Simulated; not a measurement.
# CaAl2Ge2: a trial structure relaxed, part 2 of 2

Aim: relax CaAl2Ge2 from this start, structure reported for this formula (P-3m1, No. 164), and see where it ends.

DFT r2SCAN, scalar-relativistic, plane waves, PAW.

### Step 4. Variant: occupations.width 0.3, accuracy medium, ecutwfc left out

input.yaml

```yaml
crystal:
  lattice:
    - [4.1695914523, 0.0, 0.0]
    - [-2.0847957261, 3.6109721211, 0.0]
    - [0.0, 0.0, 7.1475510134]
  atoms:
    - { symbol: Ca, position: [0.0, 0.0, 0.0] }
    - { symbol: Al, position: [0.3333333333, 0.6666666667, 0.6278288823] }
    - { symbol: Al, position: [0.6666666667, 0.3333333333, 0.3721711177] }
    - { symbol: Ge, position: [0.3333333333, 0.6666666667, 0.2614768009] }
    - { symbol: Ge, position: [0.6666666667, 0.3333333333, 0.7385231991] }
kpoints:
  mp_grid: { grid: [12, 12, 6] }
hamiltonian:
  xc: r2scan
scf:
  occupations: { method: gaussian, width: 0.3 }
output:
  forces: true
  eigenvalues: true
  stress: true
accuracy: medium
```

Started as:

```
$ dft run input.yaml --threads 1 --pin off --max-ram 2560MiB --backend cpu --events-out ev --progress --plain --runs-dir out
```

Standard output:

```text
Warning: RAYON_NUM_THREADS=1 ignored (pool sized by the plan → 1); use --threads N
Engine: dft, aarch64-unknown-linux-gnu
Pseudopotentials: kind: paw
Pseudopotential: Ca, paw, valence charge 10, recommended cutoff 500 eV (meta_gga), Ca.paw
Pseudopotential: Al, paw, valence charge 3, recommended cutoff 500 eV (meta_gga), Al.paw
Pseudopotential: Ge, paw, valence charge 14, recommended cutoff 500 eV (meta_gga), Ge.paw
Functional definition: r2SCAN
  parameter k0 = 0.174
  parameter k1 = 0.065
  parameter a1 = 4.9479
  exchange = r2scan_x(k0 = k0, k1 = k1, a1 = a1)
  correlation = r2scan_c
Crystal: 5 atoms, lattice volume = 107.616 Å³
Basis set: ecut = 500 eV, 2721 PW (Γ), exchange–correlation on 128×128×216 points (64 copies of the dense FFT grid, shifted against one another)
Bands: 27, of which v1, the nominal top of the filled ones, is band 22 counted from 1 (21 counted from 0)
Symmetry: 12 space group operations
Space group: P-3m1 (ITA 164), of the structure as read, at distance tolerance 4.8e-5 Å
k-points: 100 of 864
Non-local potential: Ca, projectors of the file, l = 0: 3, l = 1: 2, l = 2: 2
Non-local potential: Al, projectors of the file, l = 0: 2, l = 1: 2, l = 2: 1
Non-local potential: Ge, projectors of the file, l = 0: 2, l = 1: 2, l = 2: 3, l = 3: 1
PAW form: soft (Blöchl's): semilocal exchange-correlation on the pseudo side does not see the compensation charge
PAW frozen core: Ca, regenerated for the run's functional (the file was generated under x = pbe(κ = 0.804, μ = 0.2195149727645171), c = pbe(β = 0.06672455060314922))
PAW frozen core: Al, regenerated for the run's functional (the file was generated under x = pbe(κ = 0.804, μ = 0.2195149727645171), c = pbe(β = 0.06672455060314922))
PAW frozen core: Ge, regenerated for the run's functional (the file was generated under x = pbe(κ = 0.804, μ = 0.2195149727645171), c = pbe(β = 0.06672455060314922))
PAW one-centre angular grid: Ca, 302 points (default); XC on 160 Gauss nodes
PAW one-centre angular grid: Al, 302 points (default); XC on 160 Gauss nodes
PAW one-centre angular grid: Ge, 590 points (default); XC on 160 Gauss nodes
Initial density: superposition of atomic densities (neutral atoms: chi_scale 0, normalization atom), corrected by the library's trained network
Initial wavefunctions: pseudopotential atomic-orbital guess
Functional: x = r2scan, c = r2scan; τ floored in thin density (d = 2e-4 eV/Å³)
SCF iter   1: F=—  HF=-11510.652688 eV  |F-HF|=—  |Δ(HF+E_count)|=         —  Δρ=5.73e-3  dr2=5.58e-2  dr2_τ=1.88e-2  ethr=1.77e-3  ⟨swp⟩=7.2  Hψ=12609  notcnv=0
preconditioner: auto → Kerker (q_TF=auto, 2.350 Å⁻¹)  [metal: Δε(μ)=0.069 eV  Ē_g=7.412 eV  σ=0.300 eV  W_gap=0.13  n_scr=22 (ndim 8)  ℏωp=14.3 eV  f_vac=0.000  D(μ)=0.33/eV (n_scr^D=0)]
SCF iter   2: F=—  HF=-11510.728307 eV  |F-HF|=—  |Δ(HF+E_count)|=   7.56e-2  Δρ=3.14e-3  dr2=1.98e-2  dr2_τ=1.06e-4  ethr=1.27e-4  ⟨swp⟩=2.0  Hψ=5619  notcnv=0  defer=1
SCF iter   3: F=—  HF=-11510.724168 eV  |F-HF|=—  |Δ(HF+E_count)|=   4.14e-3  Δρ=1.57e-3  dr2=5.17e-3  dr2_τ=6.58e-5  ethr=4.50e-5  ⟨swp⟩=2.8  Hψ=3665  notcnv=0  defer=1
SCF iter   4: F=—  HF=-11510.722946 eV  |F-HF|=—  |Δ(HF+E_count)|=   1.22e-3  Δρ=4.19e-4  dr2=2.08e-4  dr2_τ=1.49e-5  ethr=1.18e-5  ⟨swp⟩=2.0  Hψ=3529  notcnv=0  defer=1
SCF iter   5: F=—  HF=-11510.723007 eV  |F-HF|=—  |Δ(HF+E_count)|=   6.20e-5  Δρ=1.03e-4  dr2=2.17e-5  dr2_τ=3.83e-7  ethr=4.73e-7  ⟨swp⟩=2.0  Hψ=3740  notcnv=0  defer=1
SCF iter   6: F=—  HF=-11510.723011 eV  |F-HF|=—  |Δ(HF+E_count)|=   3.55e-6  Δρ=2.16e-5  dr2=7.85e-7  dr2_τ=2.81e-8  ethr=4.93e-8  ⟨swp⟩=2.0  Hψ=3812  notcnv=0  defer=28
SCF iter   7: F=-11510.723011 eV  HF=-11510.723011 eV  |F-HF|=1.68e-8  |Δ(HF+E_count)|=   2.74e-7  Δρ=6.43e-6  dr2=7.39e-8  dr2_τ=6.70e-10  ethr=2.27e-10  ⟨swp⟩=8.4  Hψ=12981  notcnv=0
SCF 1 converged in 7 iterations: F = -11510.723011 eV  dr2 = 7.39e-8
SCF converged after 7 iterations
Free energy (F): -11510.723011 eV
Harris-Foulkes:  -11510.723011 eV  (|F-HF|=1.68e-8)
Internal energy: -11510.707543 eV  (E = F + TS)
E sigma→0 (E₀):  -11510.715277 eV
Entropy (-TS):   -0.015468 eV (-3.094 meV/atom)
Fermi energy:    8.088220 eV
--- Per-component energies (eV) ---
  E_band       = -438.742873
  E_kinetic    = 548.415428
  E_local      = -6011.254784  (includes V_loc(G=0)·N_el)
  E_nonlocal   = 921.559681
  E_hartree    = 2596.689612
  E_xc         = -349.886577
  E_vxc        = -393.699590  (∫ρ·V_xc dr)
  E_paw        = -5877.629699  (= ΣΔE_a)
  E_vpaw       = -718.842941  (= ΣTr[D̂ρ^β])
  E_aug_tail   = 0.000021  (compensation charges beyond the density's cutoff)
  E_vtau       = 21.699172  (kinetic-family band-sum trace: ∫τ·v_τ [+ j·A + Jᵃ·Aᵃ] dr)
  E_ewald      = -3336.088812
  E_core_change = -2.512413  (= ΣΔE_core)
  E_smearing   = -0.015468  (= −TS)
  E_closure    = -0.000000  (closes the sum)
  Σ components = -11510.723011   (vs F -11510.723011, Δ=0.00e0)
--- Forces (eV/Å), atoms counted from 1 ---
  atom   1  Ca     0.00000000     0.00000000    -0.00000000
  atom   2  Al     0.00000000     0.00000000    -0.00244868
  atom   3  Al     0.00000000    -0.00000000     0.00244868
  atom   4  Ge    -0.00000000     0.00000000     0.00146154
  atom   5  Ge     0.00000000    -0.00000000    -0.00146154
  max |Σ_I F_I| component: 1.85e-17 eV/Å
--- Stress (GPa, compression-positive) ---
        0.041407      -0.000000      -0.000000
       -0.000000       0.041407       0.000000
       -0.000000       0.000000      -0.082235
  P = ⅓ Tr σ = 0.0002 GPa (0.002 kbar)
--- Band table (eV; the first three rows and the last of 100) ---
  k-point 0: bands = ["-34.9673", "-16.4948", "-16.4948", "-16.4914", "-16.4914", "-16.4857", "-16.4854", "-16.4651", "-16.4651", "-16.4644", "-16.4644", "-15.1448", "-15.0759", "-15.0759", "-3.6412", "-1.6323", "2.4209", "6.5121", "6.5121", "7.9538", "8.2300", "8.2300", "8.9050", "9.7307", "10.4697", "10.4697", "10.7444"]
  k-point 1: bands = ["-34.9673", "-16.4957", "-16.4957", "-16.4905", "-16.4905", "-16.4858", "-16.4854", "-16.4651", "-16.4651", "-16.4644", "-16.4644", "-15.1449", "-15.0759", "-15.0759", "-3.5964", "-1.7592", "2.6936", "6.5690", "6.5690", "7.3287", "8.0478", "8.0478", "8.6796", "10.2076", "10.4968", "10.4968", "10.9691"]
  k-point 2: bands = ["-34.9673", "-16.4969", "-16.4969", "-16.4893", "-16.4893", "-16.4858", "-16.4853", "-16.4651", "-16.4651", "-16.4643", "-16.4643", "-15.1451", "-15.0759", "-15.0759", "-3.4918", "-2.0102", "3.3644", "6.1823", "6.7191", "6.7191", "7.6971", "7.6971", "8.6765", "10.2568", "10.3120", "10.3120", "11.5463"]
  k-point 99: bands = ["-34.9625", "-16.4976", "-16.4935", "-16.4935", "-16.4867", "-16.4813", "-16.4813", "-16.4651", "-16.4651", "-16.4645", "-16.4632", "-15.1271", "-15.1271", "-15.1170", "-1.1924", "-1.1924", "2.2607", "2.2607", "3.5528", "4.7386", "6.0910", "6.0910", "9.5797", "9.5797", "11.2654", "11.9586", "12.8258"]
```

It took 42 s on 1 thread of Arm Neoverse V2, shared host; peak memory 0.75 GiB.

```tsv
run	ending	energy change	pressure (GPa)	gap (eV)	force (eV/Å)	cycles	time
step 3	converged	0	0.0	0.00	0.00	-	2.8 min
variant	converged	-0.1 meV/atom (σ→0)	0.0	0.00	0.00	7	42 s
```

Changing the smearing and accuracy level leaves the energy as it was (-0.1 meV/atom).

### Step 5. Results

This closing draws on all 2 parts. Changes of volume or cell count from the first structure of part 1.

Formation energies count from the elements, computed with the same settings in runs not shown here.

| quantity | value |
| --- | --- |
| cell | a = 4.170 Å, b = 4.170 Å, c = 7.148 Å, α = 90.00°, β = 90.00°, γ = 120.00° |
| space group | P-3m1 (No. 164) |
| volume | 21.52 Å³/atom |
| gap on the mesh | none (metal) |
| formation energy from the elements | -0.481 eV/atom |

The space group stayed P-3m1, and from the first guess the volume went from 21.68 to 21.52 Å³/atom. With -0.48 eV/atom it lies under the elements, which doesn't yet make it stable against other compounds of them.
